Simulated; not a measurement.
# C₃H₁₁BS: one molecule under many settings

Aim: run C₃H₁₁BS under a spread of inputs, and see what each costs and gives.

The runs use an electronic-structure code, Gaussian basis; the settings change from run to run.

**1. The geometry**

An earlier PBE0-D4 in a triple-zeta def2 set relaxation fixed the geometry.

SMILES `C[B-](C)(C)[SH2+]`, 16 atoms, charge 0, spin multiplicity 1.

Atoms are counted from 1 here; the program's logs count them from 0.

Bond lengths: C1–B2 1.596 Å, C1–H6 1.095 Å, C1–H7 1.098 Å, C1–H8 1.095 Å, B2–C3 1.598 Å, B2–C4 1.598 Å, B2–S5 2.271 Å, C3–H9 1.095 Å, C3–H10 1.095 Å, C3–H11 1.098 Å, C4–H12 1.095 Å, C4–H13 1.095 Å, C4–H14 1.098 Å, S5–H15 1.344 Å, S5–H16 1.344 Å. Angles: B2–C1–H6 114.1°, B2–C1–H7 107.6°, B2–C1–H8 114.1°, H6–C1–H7 106.1°, H6–C1–H8 108.2°, H7–C1–H8 106.1°, C1–B2–C3 116.9°, C1–B2–C4 116.9°, C1–B2–S5 102.8°, C3–B2–C4 116.7°, C3–B2–S5 99.2°, C4–B2–S5 99.2°, B2–C3–H9 114.2°, B2–C3–H10 114.3°, B2–C3–H11 107.3°, H9–C3–H10 108.2°, H9–C3–H11 106.2°, H10–C3–H11 106.0° and more.

**2. PBE/ANO-RCC-VTZP**

This run has charge +1, multiplicity 2, relativity set to scalar.

The input, in.yaml:

```yaml
crystal:
  periodic: [false, false, false]
  atoms:
    - {symbol: C, position_ang: [-0.885117, 0.706935, -1.052875]}
    - {symbol: B, position_ang: [0.108628, -0.117957, -0.115676]}
    - {symbol: C, position_ang: [1.648631, 0.305805, -0.146286]}
    - {symbol: C, position_ang: [-0.204407, -1.672594, 0.077120]}
    - {symbol: S, position_ang: [-0.430430, 0.621100, 1.962748]}
    - {symbol: H, position_ang: [-0.737248, 1.791368, -1.017535]}
    - {symbol: H, position_ang: [-0.688699, 0.406527, -2.090627]}
    - {symbol: H, position_ang: [-1.945333, 0.500637, -0.872557]}
    - {symbol: H, position_ang: [2.257535, -0.161882, 0.633767]}
    - {symbol: H, position_ang: [1.818545, 1.387179, -0.110862]}
    - {symbol: H, position_ang: [2.062859, -0.034913, -1.104005]}
    - {symbol: H, position_ang: [-1.259971, -1.899656, 0.260746]}
    - {symbol: H, position_ang: [0.390389, -2.155776, 0.858614]}
    - {symbol: H, position_ang: [0.055271, -2.177671, -0.862219]}
    - {symbol: H, position_ang: [-0.444433, 1.944599, 1.732202]}
    - {symbol: H, position_ang: [-1.769223, 0.533802, 1.891742]}
basis:
  gaussian: {orbitals: ANO-RCC-VTZP}
total_charge: 1
magnetization: {spin_polarized: true, initial_magnetization: 1}
hamiltonian: {xc: {name: PBE}, pseudopotentials: {relativity: scalar}}
```

Started as:

```
dft run in.yaml --threads 4 --pin off --events-out ev --progress --plain --max-ram 11315MiB
```

Log:

```text
Functional definition: PBE
  name "PBE"
  cite "Perdew, Burke & Ernzerhof, Phys. Rev. Lett. 77, 3865 (1996) doi:10.1103/PhysRevLett.77.3865"
  parent pbe
  parameter kappa = 0.804
  parameter beta = 0.06672455060314922
  exchange = pbe_x(kappa = kappa, mu = beta*pi^2/3)
  correlation = pbe_c(beta = beta)
1898 factors; their error is unknown
mean field evaluation 1: about -14779.2671 eV, gradient 8.5e1 eV
mean field evaluation 2: about -14474.8942 eV, gradient 2.1e2 eV
mean field evaluation 4: about -14808.3914 eV, gradient 3.4e1 eV
mean field evaluation 8: about -14815.1506 eV, gradient 9.1e0 eV
mean field evaluation 16: about -14815.8164 eV, gradient 4.7e-1 eV
mean field evaluation 32: about -14815.7814 eV, gradient 7.1e-6 eV
mean field evaluation 64: about -14815.7343 eV, gradient 5.2e-2 eV
mean field evaluation 96: about -14815.7801 eV, gradient 1.8e-1 eV
mean field -14815.78168264 eV, -544.4699343394 hartree, gradient 5.5e-6 eV, S^2 0.751729; 15 other end points of the search recorded, 0 dependent functions left out
reference -14815.78173935 eV, -544.4699364236 hartree; 25, 24 occupied and 283, 284 virtual orbitals, 1898 factors
Total energy: -14815.78173935 eV, -544.4699364236 hartree
Relativity: scalar
```

Run time: 61 s. Hardware: 4 threads of Intel Xeon Platinum 8259CL at 2.50GHz, shared host; peak memory 1.9 GiB.

⟨S²⟩ 0.752.

**3. B97M-V/cc-pVTZ**

Options: atoms shaken by 0.15 Å, the search for lower states set to light.

The input, in.yaml:

```yaml
crystal:
  periodic: [false, false, false]
  atoms:
    - {symbol: C, position_ang: [-1.243748, 0.857211, -0.949096]}
    - {symbol: B, position_ang: [0.349409, -0.148896, -0.000504]}
    - {symbol: C, position_ang: [1.395641, 0.309943, -0.258210]}
    - {symbol: C, position_ang: [-0.262965, -1.756280, 0.135529]}
    - {symbol: S, position_ang: [-0.302477, 0.717100, 2.253023]}
    - {symbol: H, position_ang: [-0.570118, 1.733888, -0.950685]}
    - {symbol: H, position_ang: [-0.602531, 0.479199, -2.075008]}
    - {symbol: H, position_ang: [-1.737043, 0.370690, -0.917827]}
    - {symbol: H, position_ang: [2.303529, 0.184098, 0.805362]}
    - {symbol: H, position_ang: [1.948210, 1.685619, -0.090257]}
    - {symbol: H, position_ang: [2.143613, -0.032537, -1.034027]}
    - {symbol: H, position_ang: [-1.459733, -1.960154, 0.375031]}
    - {symbol: H, position_ang: [0.467254, -2.093207, 1.030439]}
    - {symbol: H, position_ang: [0.192976, -2.249674, -0.856716]}
    - {symbol: H, position_ang: [-0.398613, 2.170195, 1.851977]}
    - {symbol: H, position_ang: [-1.406610, 0.520672, 1.901785]}
basis:
  gaussian: {orbitals: cc-pVTZ}
hamiltonian: {xc: {name: B97M-V}}
scf: {lower_state_search: light}
output: {forces: true}
```

Launched as before.

Log, shortened:

```text
Functional definition: B97M-V
  name "B97M-V"
  cite "Mardirossian & Head-Gordon, J. Chem. Phys. 142, 074111 (2015) doi:10.1063/1.4907719"
  cite "Becke, J. Chem. Phys. 107, 8554 (1997) doi:10.1063/1.475007"
  cite "Vydrov & Van Voorhis, J. Chem. Phys. 133, 244103 (2010) doi:10.1063/1.3521275"
  # Of w^i u^j: cxij and so on, Table III.
[...]
  gx(w, u) = cx00 + cx01*u + cx02*u^2 + (cx10 + cx11*u)*w
  gss(w, u) = css00 + css02*u^2 + css10*w + (css32*w^3 + css42*w^4)*u^2
  gos(w, u) = cos00 + cos01*u + cos03*u^3 + cos10*w + cos32*w^3*u^2
[...]
      + integral(e_c_pw_mod_opposite_spin*gos(b97_w_opposite, b97_u_opposite)) + vv10(b, c)
1632 factors; their error is unknown
[...]
mean field -14784.48281455 eV, -543.3197221522 hartree, gradient 3.8e-5 eV, S^2 0.000000; 0 other end points of the search recorded, 0 dependent functions left out
[...]
Atom 6 at    -0.602531     0.479199    -2.075008 Å, force    -1.972543     0.677163     2.613833 eV/Å
Atom 7 at    -1.737043     0.370690    -0.917827 Å, force   -36.301735   -32.707893     3.149069 eV/Å
Atom 8 at     2.303529     0.184098     0.805362 Å, force    -2.266293    -0.581553    -2.514684 eV/Å
Atom 9 at     1.948210     1.685619    -0.090257 Å, force    -2.348562    -2.938992    -1.069289 eV/Å
Atom 10 at     2.143613    -0.032537    -1.034027 Å, force    -1.368228     0.280993     0.704591 eV/Å
Atom 11 at    -1.459733    -1.960154     0.375031 Å, force     3.560274     0.584698    -0.864825 eV/Å
Atom 12 at     0.467254    -2.093207     1.030439 Å, force    -2.035546    -0.107592    -1.851738 eV/Å
Atom 13 at     0.192976    -2.249674    -0.856716 Å, force    -1.554049     0.687091     2.289846 eV/Å
Atom 14 at    -0.398613     2.170195     1.851977 Å, force     0.246033    -2.816394     0.743598 eV/Å
Atom 15 at    -1.406610     0.520672     1.901785 Å, force    -6.530883    -1.172974    -1.971829 eV/Å
Dipole moment:     0.157469     0.131003     0.349547 e Å
```

It took 15 s on 4 threads of Intel Xeon Platinum 8259CL at 2.50GHz, shared host; peak memory 0.58 GiB.

Largest force 53.301 eV/Å, dipole 1.95 D.

**4. wPBEh/def2-mTZVPP**

Set apart from the defaults: coordinates scaled by 0.96, finite nuclei, the search for lower states set to light.

The input, in.yaml:

```yaml
crystal:
  periodic: [false, false, false]
  atoms:
    - {symbol: C, position_ang: [-0.849712, 0.678658, -1.010760]}
    - {symbol: B, position_ang: [0.104283, -0.113239, -0.111049]}
    - {symbol: C, position_ang: [1.582686, 0.293573, -0.140435]}
    - {symbol: C, position_ang: [-0.196231, -1.605690, 0.074035]}
    - {symbol: S, position_ang: [-0.413213, 0.596256, 1.884238]}
    - {symbol: H, position_ang: [-0.707758, 1.719713, -0.976833]}
    - {symbol: H, position_ang: [-0.661151, 0.390265, -2.007002]}
    - {symbol: H, position_ang: [-1.867519, 0.480611, -0.837654]}
    - {symbol: H, position_ang: [2.167234, -0.155407, 0.608416]}
    - {symbol: H, position_ang: [1.745803, 1.331692, -0.106427]}
    - {symbol: H, position_ang: [1.980345, -0.033516, -1.059845]}
    - {symbol: H, position_ang: [-1.209572, -1.823670, 0.250316]}
    - {symbol: H, position_ang: [0.374773, -2.069545, 0.824269]}
    - {symbol: H, position_ang: [0.053060, -2.090564, -0.827731]}
    - {symbol: H, position_ang: [-0.426655, 1.866815, 1.662914]}
    - {symbol: H, position_ang: [-1.698454, 0.512449, 1.816072]}
basis:
  gaussian: {orbitals: def2-mTZVPP, nuclear_model: gaussian}
hamiltonian: {xc: {name: wPBEh}}
scf: {lower_state_search: light}
output: {forces: true}
```

The command is unchanged.

Log, shortened:

```text
Functional definition: wPBEh
  name "wPBEh"
  cite "Heyd, Scuseria & Ernzerhof, J. Chem. Phys. 118, 8207 (2003) doi:10.1063/1.1564060"
  cite "Krukau, Vydrov, Izmaylov & Scuseria, J. Chem. Phys. 125, 224106 (2006) doi:10.1063/1.2404663"
  cite "Heyd & Scuseria, J. Chem. Phys. 120, 7274 (2004) doi:10.1063/1.1668634"
  cite "Ernzerhof & Perdew, J. Chem. Phys. 109, 3313 (1998) doi:10.1063/1.476928"
  cite "Perdew, Burke & Ernzerhof, Phys. Rev. Lett. 77, 3865 (1996) doi:10.1103/PhysRevLett.77.3865"
  parent pbe
[...]
1466 factors; integrals over basis functions are off by at most 1.5e-3 eV
124 factors; integrals over basis functions are off by at most 2.6e-7 eV
[...]
mean field -14795.36916678 eV, -543.7197882179 hartree, gradient 1.8e-5 eV, S^2 0.000000; 0 other end points of the search recorded, 0 dependent functions left out
[...]
Atom 6 at    -0.661151     0.390265    -2.007002 Å, force     0.275459    -0.435067    -1.578683 eV/Å
Atom 7 at    -1.867519     0.480611    -0.837654 Å, force    -1.642376    -0.305558     0.241093 eV/Å
Atom 8 at     2.167234    -0.155407     0.608416 Å, force     0.976880    -0.717722     1.183689 eV/Å
Atom 9 at     1.745803     1.331692    -0.106427 Å, force     0.299241     1.663561     0.038061 eV/Å
Atom 10 at     1.980345    -0.033516    -1.059845 Å, force     0.658773    -0.501120    -1.443992 eV/Å
Atom 11 at    -1.209572    -1.823670     0.250316 Å, force    -1.623099    -0.388537     0.270572 eV/Å
Atom 12 at     0.374773    -2.069545     0.824269 Å, force     0.914342    -0.785047     1.190629 eV/Å
Atom 13 at     0.053060    -2.090564    -0.827731 Å, force     0.381712    -0.796864    -1.410925 eV/Å
Atom 14 at    -0.426655     1.866815     1.662914 Å, force     0.029282     1.774647    -0.274484 eV/Å
Atom 15 at    -1.698454     0.512449     1.816072 Å, force    -1.787484    -0.161300    -0.057101 eV/Å
Dipole moment:    -0.264127     0.284500     0.326172 e Å
```

Wall time 4 s (4 threads of Intel Xeon Platinum 8259CL at 2.50GHz, shared host); peak memory 0.42 GiB.

Largest force 2.282 eV/Å, dipole 2.44 D.

**5. BHLYP/pcseg-2**

Options: unrestricted orbitals, atoms shaken by 0.15 Å, relativity set to none.

The input, in.yaml:

```yaml
crystal:
  periodic: [false, false, false]
  atoms:
    - {symbol: C, position_ang: [-0.818151, 0.708146, -0.994225]}
    - {symbol: B, position_ang: [0.454635, -0.068077, 0.080749]}
    - {symbol: C, position_ang: [1.757761, 0.436632, 0.080536]}
    - {symbol: C, position_ang: [-0.067391, -1.774813, 0.167770]}
    - {symbol: S, position_ang: [-0.393751, 0.768012, 1.881823]}
    - {symbol: H, position_ang: [-0.948570, 1.971013, -0.923694]}
    - {symbol: H, position_ang: [-0.730299, 0.682659, -2.387131]}
    - {symbol: H, position_ang: [-2.254808, 0.367764, -0.792427]}
    - {symbol: H, position_ang: [2.336840, -0.301241, 0.642436]}
    - {symbol: H, position_ang: [1.981685, 1.517180, 0.022300]}
    - {symbol: H, position_ang: [2.228731, 0.122308, -1.117796]}
    - {symbol: H, position_ang: [-1.043915, -1.855396, 0.415960]}
    - {symbol: H, position_ang: [0.618079, -2.081508, 0.770037]}
    - {symbol: H, position_ang: [-0.304561, -2.294667, -0.912191]}
    - {symbol: H, position_ang: [-0.520331, 1.941068, 1.892905]}
    - {symbol: H, position_ang: [-1.866524, 0.652379, 1.653215]}
basis:
  gaussian: {orbitals: pcseg-2}
magnetization: {spin_polarized: true, initial_magnetization: 0}
hamiltonian: {xc: {name: BHLYP}, pseudopotentials: {relativity: none}}
output: {forces: true}
```

The command is unchanged.

Log, shortened:

```text
Functional definition: BHLYP
  name "BHLYP"
  cite "Becke, J. Chem. Phys. 98, 1372 (1993) doi:10.1063/1.464304"
  cite "Becke, Phys. Rev. A 38, 3098 (1988) doi:10.1103/PhysRevA.38.3098"
  cite "Lee, Yang & Parr, Phys. Rev. B 37, 785 (1988) doi:10.1103/PhysRevB.37.785"
[...]
1648 factors; their error is unknown
[...]
mean field -14794.70168151 eV, -543.6952585865 hartree, gradient 1.5e-5 eV, S^2 0.000000; 0 other end points of the search recorded, 0 dependent functions left out
[...]
reference -14794.70191783 eV, -543.6952672711 hartree; 25, 25 occupied and 283, 283 virtual orbitals, 1648 factors
Total energy: -14794.70191783 eV, -543.6952672711 hartree
Atom 0 at    -0.818151     0.708146    -0.994225 Å, force    -2.987706     2.768991    -2.906377 eV/Å
Atom 1 at     0.454635    -0.068077     0.080749 Å, force   -10.046356    -2.352628    -3.270473 eV/Å
[...]
Atom 6 at    -0.730299     0.682659    -2.387131 Å, force    -0.078826    -0.467302     4.620974 eV/Å
Atom 7 at    -2.254808     0.367764    -0.792427 Å, force     4.637167     0.717104    -0.532343 eV/Å
Atom 8 at     2.336840    -0.301241     0.642436 Å, force     0.768184     1.293176     0.484967 eV/Å
Atom 9 at     1.981685     1.517180     0.022300 Å, force     0.036117    -0.953895     1.003847 eV/Å
Atom 10 at     2.228731     0.122308    -1.117796 Å, force    -1.613600     0.724004     3.350846 eV/Å
Atom 11 at    -1.043915    -1.855396     0.415960 Å, force    -2.662781     0.106464     2.122886 eV/Å
Atom 12 at     0.618079    -2.081508     0.770037 Å, force     3.615637    -3.559110     3.344903 eV/Å
Atom 13 at    -0.304561    -2.294667    -0.912191 Å, force     2.101622     1.334022     2.440637 eV/Å
Atom 14 at    -0.520331     1.941068     1.892905 Å, force    -0.114834     6.428990    -0.342881 eV/Å
Atom 15 at    -1.866524     0.652379     1.653215 Å, force     3.021011    -0.084307     0.413235 eV/Å
Dipole moment:    -0.001689     0.359249     0.527826 e Å
```

Run time: 11 s. Hardware: 4 threads of Intel Xeon Platinum 8259CL at 2.50GHz, shared host; peak memory 1.2 GiB.

Largest force 10.824 eV/Å, dipole 3.07 D, ⟨S²⟩ 0.000.

[end of part 1 of 2]
